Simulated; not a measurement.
# InAs: Al on a In site, part 2 of 3

Aim: put Al on a In site into a supercell of InAs, relax it, and see where its spin, its levels and any extra charge sit.

DFT PBE, scalar-relativistic, plane waves, PAW.

### Step 3. Relaxing the defect cell

Atoms within 3.2 Å of the site are nudged at random by about 0.03 Å and given small starting moments, so that symmetry and spin can break.

Changes to input.yaml since step 2:

```diff
@@ -6,3 +6,3 @@
   atoms:
-    - { symbol: In, position: [0.416961, 0.083627, 0.0] }
+    - { symbol: Al, position: [0.4152399819, 0.0810430348, -0.0045362906], spin: 0.5 }
     - { symbol: In, position: [0.916961, 0.583627, 0.0] }
@@ -30,3 +30,3 @@
     - { symbol: In, position: [0.000294, 0.833628, 0.833333] }
-    - { symbol: As, position: [0.604123, 0.270789, 0.0] }
+    - { symbol: As, position: [0.6068883552, 0.2701080253, 0.0028884574], spin: 0.5 }
     - { symbol: As, position: [0.104123, 0.770789, 0.0] }
@@ -43,4 +43,4 @@
     - { symbol: As, position: [0.020789, 0.354123, 0.0] }
-    - { symbol: As, position: [0.520789, 0.854123, 0.0] }
-    - { symbol: As, position: [0.354122, 0.187456, 0.166667] }
+    - { symbol: As, position: [0.5177858955, 0.8490458227, -0.0022516915], spin: 0.5 }
+    - { symbol: As, position: [0.3543909242, 0.1897182644, 0.1670488484], spin: 0.5 }
     - { symbol: As, position: [0.854122, 0.687456, 0.166667] }
@@ -53,3 +53,5 @@
     - { symbol: As, position: [0.687456, 0.52079, 0.833333] }
-    - { symbol: As, position: [0.187456, 0.02079, 0.833333] }
+    - { symbol: As, position: [0.1896587791, 0.0200833463, 0.833635376], spin: 0.5 }
+magnetization:
+  spin_polarized: true
 basis:
@@ -67,5 +69,10 @@
   stress: false
-  eigenvalues: true
+  eigenvalues: false
   bader: false
-  write_density: true
+  write_density: false
   volumetric_format: npy
+  populations: true
+relax:
+  adjacent_minimum: "off"
+  max_steps: 30
+  f_tol: 0.05
```

Started as:

```console
$ dft run input.yaml --threads 8 --pin off --max-ram 16384MiB --backend cpu --events-out ev --progress --plain --runs-dir out
```

Log:

```text
settings of this run that can trade accuracy for cost: output.eigenvalues: false. Do not mix this run's numbers with those of runs without the same settings; the input reference describes each key
Warning: RAYON_NUM_THREADS=8 ignored (pool sized by the plan → 8); use --threads N
Engine: dft, x86_64-unknown-linux-gnu
Pseudopotentials: kind: paw
Pseudopotential: Al, paw, valence charge 3, recommended cutoff 420 eV (normal), Al.paw
Pseudopotential: In, paw, valence charge 13, recommended cutoff 420 eV (normal), In.paw
Pseudopotential: As, paw, valence charge 15, recommended cutoff 420 eV (normal), As.paw
Functional definition: PBE
  parameter kappa = 0.804
  parameter beta = 0.06672455060314922
  exchange = pbe_x(kappa = kappa, mu = beta*pi^2/3)
  correlation = pbe_c(beta = beta)
Crystal: 48 atoms, lattice volume = 1369.369 Å³
Basis set: ecut = 420 eV, 26801 PW (Γ), exchange–correlation on 144×144×200 points (8 copies of the dense FFT grid, shifted against one another)
Bands: 399, of which v1, the nominal top of the filled ones, is band 331 counted from 1 (330 counted from 0)
Symmetry: 1 space group operations
Space group: P1 (ITA 1), of the structure as read, at distance tolerance 1.1e-4 Å
Magnetic group: BNS 1.1 (UNI 1), of the structure as read, at distance tolerance 1.1e-4 Å
k-points: 1
Non-local potential: Al, projectors of the file, l = 0: 2, l = 1: 2, l = 2: 1
Non-local potential: In, projectors of the file, l = 0: 2, l = 1: 2, l = 2: 2, l = 3: 2
Non-local potential: As, projectors of the file, l = 0: 2, l = 1: 2, l = 2: 3, l = 3: 1
PAW form: soft (Blöchl's): semilocal exchange-correlation on the pseudo side does not see the compensation charge
PAW one-centre angular grid: Al, 110 points (default); XC on 64 Gauss nodes
PAW one-centre angular grid: In, 590 points (default); XC on 64 Gauss nodes
PAW one-centre angular grid: As, 590 points (default); XC on 64 Gauss nodes
Initial density: superposition of atomic densities (chi_scale 0.1, normalization cell)
Starting moments: Σ|m| = 2.5 μB on 5 of 48 sites
Initial wavefunctions: pseudopotential atomic-orbital guess
Functional: x = pbe(κ = 0.804, μ = 0.2195149727645171), c = pbe(β = 0.06672455060314922)
SCF iter   1: F=—  HF=-245850.871051 eV  |F-HF|=—  |Δ(HF+E_count)|=         —  Δρ=1.86e-2 (↑1.84e-2 ↓1.86e-2)  dr2=2.19e1  dr2_m=1.26e0  M=0.720 μB ∫|m|=0.781 μB  β_m=0.30  ethr=3.10e-3  ⟨swp⟩=6.0  Hψ=3108  notcnv=0  defer=8
preconditioner: auto → Kerker (q_TF=auto, 2.417 Å⁻¹)  [metal: Δε(μ)=0.027 eV  Ē_g=13.258 eV  σ=0.050 eV  W_gap=0.29  n_scr=316 (ndim 8)  ℏωp=20.6 eV  f_vac=0.027  D(μ)=50.73/eV (n_scr^D=404)]
spin=Collinear: Kerker preconditioning applied to the charge; magnetization (m = ρ↑ − ρ↓) channel mixes plain (no charge-response kernel on spin).
SCF iter   2: F=—  HF=-245848.172851 eV  |F-HF|=—  |Δ(HF+E_count)|=    2.70e0  Δρ=1.37e-2 (↑1.37e-2 ↓1.36e-2)  dr2=1.17e1  dr2_m=6.19e-1  M=0.686 μB ∫|m|=0.743 μB  β_m=0.30  ethr=3.10e-3  ⟨swp⟩=1.0  Hψ=918  notcnv=0  defer=93
SCF iter   3: F=—  HF=-245845.532249 eV  |F-HF|=—  |Δ(HF+E_count)|=    2.64e0  Δρ=6.35e-3 (↑5.95e-3 ↓6.35e-3)  dr2=7.95e-1  dr2_m=3.06e-1  M=0.534 μB ∫|m|=0.612 μB  β_m=0.30  ethr=1.77e-3  ⟨swp⟩=2.0  Hψ=982  notcnv=0  defer=122
SCF iter   4: F=—  HF=-245845.430485 eV  |F-HF|=—  |Δ(HF+E_count)|=   1.02e-1  Δρ=4.21e-3 (↑3.74e-3 ↓4.21e-3)  dr2=2.73e-1  dr2_m=1.51e-1  M=0.505 μB ∫|m|=0.577 μB  β_m=0.30  ethr=1.20e-4  ⟨swp⟩=2.0  Hψ=1594  notcnv=0  defer=122
SCF iter   5: F=—  HF=-245845.474517 eV  |F-HF|=—  |Δ(HF+E_count)|=   4.40e-2  Δρ=2.91e-3 (↑2.67e-3 ↓2.91e-3)  dr2=9.92e-2  dr2_m=7.50e-2  M=0.487 μB ∫|m|=0.553 μB  β_m=0.30  ethr=4.12e-5  ⟨swp⟩=2.0  Hψ=1112  notcnv=0  defer=122
SCF iter   6: F=—  HF=-245845.545029 eV  |F-HF|=—  |Δ(HF+E_count)|=   7.05e-2  Δρ=1.94e-3 (↑1.94e-3 ↓1.69e-3)  dr2=1.55e-2  dr2_m=3.71e-2  M=0.471 μB ∫|m|=0.532 μB  β_m=0.30  ethr=1.50e-5  ⟨swp⟩=2.0  Hψ=1352  notcnv=0  defer=122
SCF iter   7: F=—  HF=-245845.546418 eV  |F-HF|=—  |Δ(HF+E_count)|=   1.39e-3  Δρ=1.35e-3 (↑1.35e-3 ↓1.21e-3)  dr2=6.46e-3  dr2_m=1.84e-2  M=0.456 μB ∫|m|=0.514 μB  β_m=0.30  ethr=2.34e-6  ⟨swp⟩=2.0  Hψ=1337  notcnv=0  defer=122
Mixer restart at iter 7: flushing history
spin-set hold released at iteration 7 (site moments contracting): the magnetisation degrees of freedom join the quasi-Newton model from the next iteration; the mixer history was flushed
SCF iter   8: F=—  HF=-245845.550081 eV  |F-HF|=—  |Δ(HF+E_count)|=   3.66e-3  Δρ=9.56e-4 (↑9.56e-4 ↓8.70e-4)  dr2=4.50e-3  dr2_m=9.17e-3  M=0.444 μB ∫|m|=0.499 μB  β_m=0.65  ethr=9.77e-7  ⟨swp⟩=2.5  Hψ=1287  notcnv=0  defer=122
SCF iter   9: F=—  HF=-245845.557846 eV  |F-HF|=—  |Δ(HF+E_count)|=   7.77e-3  Δρ=1.00e-4 (↑9.41e-5 ↓1.00e-4)  dr2=9.28e-4  dr2_m=1.83e-5  M=0.399 μB ∫|m|=0.447 μB  β_m=0.62  ethr=6.80e-7  ⟨swp⟩=2.0  Hψ=870  notcnv=0  defer=122
SCF iter  10: F=—  HF=-245845.558581 eV  |F-HF|=—  |Δ(HF+E_count)|=   7.35e-4  Δρ=7.04e-5 (↑6.54e-5 ↓7.04e-5)  dr2=5.40e-4  dr2_m=8.85e-6  M=0.385 μB ∫|m|=0.431 μB  β_m=0.81  ethr=1.40e-7  ⟨swp⟩=2.0  Hψ=1336  notcnv=0  defer=122
SCF iter  11: F=—  HF=-245845.559605 eV  |F-HF|=—  |Δ(HF+E_count)|=   1.02e-3  Δρ=2.96e-5 (↑2.47e-5 ↓2.96e-5)  dr2=6.94e-5  dr2_m=3.23e-6  M=0.341 μB ∫|m|=0.382 μB  β_m=0.88  ethr=8.16e-8  ⟨swp⟩=2.0  Hψ=870  notcnv=0  defer=122
SCF iter  12: F=—  HF=-245845.559706 eV  |F-HF|=—  |Δ(HF+E_count)|=   1.00e-4  Δρ=1.77e-5 (↑1.53e-5 ↓1.77e-5)  dr2=6.22e-6  dr2_m=2.61e-6  M=0.310 μB ∫|m|=0.348 μB  β_m=0.94  ethr=9.44e-9  ⟨swp⟩=3.0  Hψ=1973  notcnv=0
SCF iter  13: F=-245845.559720 eV  HF=-245845.559718 eV  |F-HF|=2.02e-6  |Δ(HF+E_count)|=   1.26e-5  Δρ=1.36e-5 (↑1.29e-5 ↓1.36e-5)  dr2=1.27e-6  dr2_m=2.09e-6  M=0.288 μB ∫|m|=0.322 μB  ethr=9.39e-10  ⟨swp⟩=1.0  Hψ=2074  notcnv=0
SCF 1 converged in 13 iterations: F = -245845.559720 eV  dr2 = 1.27e-6
relax step   1: F+E_penalty+E_count = -245845.55972011 eV  Δ(F+E_penalty+E_count) = +0.000e0 eV  max|allowed force component| = 1.024e0 eV/Å  Δτ_max = 0.0000 Å  (13 SCF iters, dr2 threshold 6.25e-5 eV, accepted)
[... 20 lines left out ...]
relax step   2: F+E_penalty+E_count = -245845.94946200 eV  Δ(F+E_penalty+E_count) = -3.897e-1 eV  max|allowed force component| = 2.132e-1 eV/Å  Δτ_max = 0.1949 Å  (10 SCF iters, dr2 threshold 6.55e-5 eV, accepted)
[... 22 lines left out ...]
relax step   3: F+E_penalty+E_count = -245845.97386757 eV  Δ(F+E_penalty+E_count) = -2.441e-2 eV  max|allowed force component| = 6.303e-2 eV/Å  Δτ_max = 0.0457 Å  (13 SCF iters, dr2 threshold 2.84e-6 eV, accepted)
[... 18 lines left out ...]
relax step   4: F+E_penalty+E_count = -245845.97871835 eV  Δ(F+E_penalty+E_count) = -4.851e-3 eV  max|allowed force component| = 2.639e-2 eV/Å  Δτ_max = 0.0147 Å  (11 SCF iters, accepted)
SCF converged after 11 iterations
Magnetization: 0.0019 μB (331.0010 up, 330.9990 down)
Absolute magnetization: 0.0022 μB (∫|ρ↑−ρ↓|, with the PAW one-centre terms)
Spin contamination: 0.0000 ħ² per cell (⟨S²⟩ above its minimum at these occupations)
Per-site moments (μB) at R_I (Å): [(2.241022880133853e-6, 1.0208151212860117), (2.3986482841766356e-6, 1.085470929276073), (2.306378220897773e-6, 1.0882077161941304), (2.350423553989613e-6, 1.0929098928833543), (1.5097353291628237e-6, 1.0902512586577349), (2.409519080546598e-6, 1.0860163310409463), (2.546552352808485e-6, 1.0875474310294357), (2.5511307960746557e-6, 1.0875448263214944), (1.5090081878038919e-6, 1.0901114453145875), (2.4095204343048173e-6, 1.086095881828697), (2.355668128548949e-6, 1.09313274323203), (2.301627901146251e-6, 1.0883928638626015), (2.748011400891905e-6, 1.091345628324293), (2.7305672359410155e-6, 1.0848600624380274), (2.744184653065642e-6, 1.0879706219177911), (2.3999940486144063e-6, 1.087198237638967), (3.194233827088725e-6, 1.0873563677494211), (2.8320529757826273e-6, 1.086764312405495), (2.809407084406596e-6, 1.0874474694222425), (2.811568091378121e-6, 1.0874483431446358), (3.197951085390599e-6, 1.0873530154574775), (2.834050825170623e-6, 1.0867659777200254), (2.397337952283824e-6, 1.08719367602615), (2.7410164292281283e-6, 1.0881132452652018), (4.277968940347419e-5, 1.0256295549789527), (4.835833945978946e-5, 1.0848600624380274), (5.257929399626305e-5, 1.0879706219177911), (5.236681326023082e-5, 1.087198237638967), (5.220935489613907e-5, 1.0873563677494211), (5.0011020341788725e-5, 1.086764312405495), (5.440557688959938e-5, 1.0874474694222425), (5.442939845288179e-5, 1.0874483431446358), (5.2225303409143976e-5, 1.0873530154574775), (4.996437732311611e-5, 1.0867659777200254), (5.230936601540113e-5, 1.08719367602615), (5.2608790046337625e-5, 1.0881132452652018), (4.7317077514867844e-5, 1.085470929276073), (3.678381883870106e-5, 1.0208151212860117), (3.719338377054159e-5, 1.0307949908298217), (4.38786670100935e-5, 1.0882077161941304), (4.8387673603629706e-5, 1.0860163310409463), (4.572852301897242e-5, 1.0902512586577349), (4.509538936861436e-5, 1.0875448263214944), (4.5077451196515516e-5, 1.0875474310294357), (4.8442175111590865e-5, 1.086095881828697), (4.5680670601077736e-5, 1.0901114453145875), (4.393195365144798e-5, 1.0883928638626015), (3.7240124449875876e-5, 1.0311866321786036)]
Free energy (F): -245845.978718 eV
Harris-Foulkes:  -245845.978718 eV  (|F-HF|=2.91e-10)
Internal energy: -245845.927205 eV  (E = F + TS)
E sigma→0 (E₀):  -245845.952962 eV
Entropy (-TS):   -0.051513 eV (-1.073 meV/atom)
Fermi energy:    7.314785 eV
--- Per-component energies (eV) ---
  E_band       = -7737.111753
  E_kinetic    = 8084.658782
  E_local      = -79022.140015  (includes V_loc(G=0)·N_el)
  E_nonlocal   = -7641.652634
  E_hartree    = 38234.252601
  E_xc         = -6889.319950
  E_vxc        = -4210.078534  (∫ρ·V_xc dr)
  E_paw        = -140077.691347  (= ΣΔE_a)
  E_vpaw       = -1416.405296  (= ΣTr[D̂ρ^β])
  E_aug_tail   = 0.000800  (compensation charges beyond the density's cutoff)
  E_ewald      = -58534.035442
  E_smearing   = -0.051513  (= −TS)
  E_closure    = 0.000000  (closes the sum)
  Σ components = -245845.978718   (vs F -245845.978718, Δ=0.00e0)
--- Forces (eV/Å), atoms counted from 1 ---
  atom   1  Al    -0.00762039    -0.00136686     0.00515928
  atom   2  In    -0.01101848     0.00635109    -0.00330432
  atom   3  In    -0.00969517     0.01770832     0.00434795
  atom   4  In    -0.00539770    -0.00114657     0.00218678
  atom   5  In    -0.00961785     0.00649911     0.00393889
  atom   6  In    -0.01494427     0.01808793     0.00450923
  atom   7  In    -0.01667369     0.00929146     0.00133493
  atom   8  In    -0.01708055     0.01085914     0.00126896
  atom   9  In    -0.00524917     0.00665043     0.00395633
  atom  10  In    -0.02638687     0.00182038     0.00401321
  atom  11  In     0.00091001     0.00564682     0.00365910
  atom  12  In    -0.02391924     0.00112211     0.00150619
  atom  13  In     0.00471734    -0.00408507    -0.01735388
  atom  14  In     0.00954000    -0.00420993     0.00506293
  atom  15  In     0.00635122    -0.00940610     0.00375839
  atom  16  In     0.02401855    -0.00008842    -0.00303119
  atom  17  In     0.01632896    -0.00795227    -0.00681475
  atom  18  In     0.01535437    -0.01189631     0.00503882
  atom  19  In     0.01288180    -0.00970997     0.00354340
  atom  20  In     0.01389830    -0.01100593     0.00378429
  atom  21  In     0.01371169    -0.01389079    -0.00648634
  atom  22  In     0.01801854    -0.00755389     0.00490695
  atom  23  In     0.01008505    -0.01807177    -0.00447183
  atom  24  In     0.01043051    -0.00161823    -0.00171766
  atom  25  As    -0.00811815    -0.00087494    -0.01254016
  atom  26  As    -0.00473645     0.00219739     0.00451589
  atom  27  As    -0.00017206    -0.00167947    -0.00233820
  atom  28  As    -0.00874099     0.00346106     0.00258009
  atom  29  As    -0.00831845     0.00918473    -0.00610165
  atom  30  As    -0.01070907     0.00492955    -0.00292302
  atom  31  As    -0.00766091     0.00323192     0.00037700
  atom  32  As    -0.00563651     0.00669439     0.00111123
  atom  33  As    -0.01097077     0.00302838    -0.00465545
  atom  34  As    -0.00749540     0.01002486    -0.00357608
  atom  35  As    -0.00977700     0.00818844    -0.00145452
  atom  36  As     0.00067616     0.00202851     0.00302970
  atom  37  As    -0.00206234    -0.00018003     0.01305301
  atom  38  As     0.00741795    -0.00076124    -0.00236078
  atom  39  As    -0.00308920    -0.00626829    -0.00902453
  atom  40  As     0.00634292    -0.00190836     0.00474470
  atom  41  As     0.00624476    -0.01038545     0.00148654
  atom  42  As     0.00868869    -0.00224532     0.00082210
  atom  43  As     0.00879218    -0.00665527    -0.00464071
  atom  44  As     0.01140418    -0.00138179    -0.00447411
  atom  45  As     0.01136388    -0.00115394     0.00296671
  atom  46  As     0.00468245    -0.00359308     0.00068916
  atom  47  As     0.00513387    -0.00479155     0.00543108
  atom  48  As     0.00809650     0.00687465    -0.00551229
  max |Σ_I F_I| component: 1.38e-6 eV/Å
--- Relaxed structure (4 steps of the walk, 4 accepted, 0 SCFs on fresh bases) ---
  F+E_penalty+E_count = -245845.97871835 eV   max|allowed force component| = 2.639e-2 eV/Å
  atoms:
    - { symbol: Al, position: [0.41920412758493275, 0.08315154135419323, 3.108558447174892e-5] }
    - { symbol: In, position: [0.9163975113810243, 0.5810737245119352, -0.0001843600069469098] }
    - { symbol: In, position: [0.7494056040054247, 0.9155587832891238, 0.16481644807316304] }
    - { symbol: In, position: [0.25166543775398714, 0.41165826419602414, 0.1634237352224875] }
    - { symbol: In, position: [0.08444552102487934, 0.7486105842876289, 0.3315915755693683] }
    - { symbol: In, position: [0.5845056337641765, 0.24705695434262756, 0.3301350298242064] }
    - { symbol: In, position: [0.4189244148927731, 0.581446082398249, 0.49910402470657] }
    - { symbol: In, position: [0.9197010468559863, 0.08220385635510102, 0.5006098215103382] }
    - { symbol: In, position: [0.7526737487271667, 0.4167573100517151, 0.6680473705904565] }
    - { symbol: In, position: [0.25422754766597405, 0.9168576540810622, 0.6696443596365047] }
    - { symbol: In, position: [0.08813932246318312, 0.24790744624458988, 0.8362607493416154] }
    - { symbol: In, position: [0.5843822452466765, 0.7506409706647962, 0.834859511504984] }
    - { symbol: In, position: [0.8271741978156715, 0.16660013249770028, 6.577439125882156e-6] }
    - { symbol: In, position: [0.33426086764481056, 0.6741151436746343, -2.8845928616058614e-5] }
    - { symbol: In, position: [0.16919641101880717, 0.003519490610942675, 0.164223634198583] }
    - { symbol: In, position: [0.6621680391026176, 0.498200303687861, 0.1647984931378225] }
    - { symbol: In, position: [0.4986206511392599, 0.8354140514890837, 0.33291900361091953] }
    - { symbol: In, position: [-0.00045656903840930047, 0.3355591702998238, 0.3325949749497353] }
    - { symbol: In, position: [0.8337779070517397, 0.6698101911189109, 0.5004297793971925] }
    - { symbol: In, position: [0.333364248008849, 0.16942178754421922, 0.4996797455864338] }
    - { symbol: In, position: [0.16567352028437535, 0.5024709279148826, 0.6670858884789124] }
    - { symbol: In, position: [0.6669279568276943, 0.0028901101577960045, 0.6673497093773667] }
    - { symbol: In, position: [0.4973666838592824, 0.33344682431134, 0.8352632951395407] }
    - { symbol: In, position: [0.005016669077255303, 0.8394118394449411, 0.83580778240461] }
    - { symbol: As, position: [0.5927480211723468, 0.2603682851047844, 6.546893175334023e-5] }
    - { symbol: As, position: [0.10166035159079578, 0.768246494035248, -1.842233642171398e-5] }
    - { symbol: As, position: [0.9386714876588917, 0.1023656030115026, 0.16679627587966517] }
    - { symbol: As, position: [0.4345960671584188, 0.6040111965152709, 0.1650952523977691] }
    - { symbol: As, position: [0.269097959027646, 0.9381765625433842, 0.3316338220889029] }
    - { symbol: As, position: [0.7702782024907013, 0.43746578967880284, 0.3333639424171654] }
    - { symbol: As, position: [0.603660932817854, 0.770931649988988, 0.500053623053192] }
    - { symbol: As, position: [0.10354768133296487, 0.27086906587257203, 0.49985944653351044] }
    - { symbol: As, position: [0.9374431862119309, 0.6065171983412502, 0.6683977744233819] }
    - { symbol: As, position: [0.43694274796424265, 0.1040964252043685, 0.6666448212273213] }
    - { symbol: As, position: [0.26942938325314125, 0.43888314067291506, 0.8348422082863217] }
    - { symbol: As, position: [0.7717929493265634, 0.935536880664499, 0.8331507782214429] }
    - { symbol: As, position: [0.015975191439414532, 0.3508316889199567, -0.00015108167279075102] }
    - { symbol: As, position: [0.5160100476079419, 0.8680932429003974, -0.00015040317852318963] }
    - { symbol: As, position: [0.3586162629201728, 0.18162561371817873, 0.15698492135489578] }
    - { symbol: As, position: [0.8498068898511342, 0.685289804405383, 0.16590763768080707] }
    - { symbol: As, position: [0.6881197550285127, 0.019500979375699057, 0.33344630461951563] }
    - { symbol: As, position: [0.18816352510150627, 0.5190214418781449, 0.3311446704372426] }
    - { symbol: As, position: [0.023864096808499102, 0.8537754801259634, 0.501126630841895] }
    - { symbol: As, position: [0.5225478585307778, 0.35248944012152605, 0.49858918016725506] }
    - { symbol: As, position: [0.354468374739752, 0.6859288387833679, 0.6662860888011302] }
    - { symbol: As, position: [0.8568824068058963, 0.1876934746127532, 0.6685754305342642] }
    - { symbol: As, position: [0.6837109676151607, 0.5192449794455732, 0.8337787752393824] }
    - { symbol: As, position: [0.2017158452875908, 0.02446707305028817, 0.8428921644020766] }
--- Löwdin populations: 48 sites ---
  site symbol       q [e]    m [muB]
     0     Al      2.6337    -0.0000
     1     In     12.7260    -0.0000
     2     In     12.7193    -0.0000
     3     In     12.7195    -0.0000
     4     In     12.7174    -0.0000
     5     In     12.7205    -0.0000
     6     In     12.7233    -0.0000
     7     In     12.7233    -0.0000
     8     In     12.7174    -0.0000
     9     In     12.7205    -0.0000
    10     In     12.7196    -0.0000
    11     In     12.7193    -0.0000
    12     In     12.7246    -0.0000
    13     In     12.7244    -0.0000
    14     In     12.7235    -0.0000
    15     In     12.7249    -0.0000
    16     In     12.7257    -0.0000
    17     In     12.7253    -0.0000
    18     In     12.7247    -0.0000
    19     In     12.7247    -0.0000
    20     In     12.7257    -0.0000
    21     In     12.7253    -0.0000
    22     In     12.7249    -0.0000
    23     In     12.7235    -0.0000
    24     As     15.2636     0.0001
    25     As     15.2397     0.0001
    26     As     15.2375     0.0001
    27     As     15.2384     0.0001
    28     As     15.2385     0.0001
    29     As     15.2392     0.0001
    30     As     15.2380     0.0001
    31     As     15.2380     0.0001
    32     As     15.2385     0.0001
    33     As     15.2392     0.0001
    34     As     15.2384     0.0001
    35     As     15.2375     0.0001
    36     As     15.2395     0.0001
    37     As     15.2603     0.0001
    38     As     15.2631     0.0001
    39     As     15.2409     0.0001
    40     As     15.2408     0.0001
    41     As     15.2407     0.0001
    42     As     15.2426     0.0001
    43     As     15.2426     0.0001
    44     As     15.2408     0.0001
    45     As     15.2407     0.0001
    46     As     15.2410     0.0001
    47     As     15.2629     0.0001
  spilling = 0.001360 (of n_electrons = 662.000000)
settings of this run that can trade accuracy for cost: output.eigenvalues: false. Do not mix this run's numbers with those of runs without the same settings; the input reference describes each key
```

It took 56 s on 8 threads of Intel Xeon 6975P-C (Granite Rapids), shared host; peak memory 3.1 GiB.

```
step  energy from step 1 (eV)  largest force component (eV/Å)
   1                    0.000                           1.024
   2                   -0.390                           0.213
   3                   -0.414                           0.063
   4                   -0.419                           0.026
```

(Part 2 of 3 ends here.)
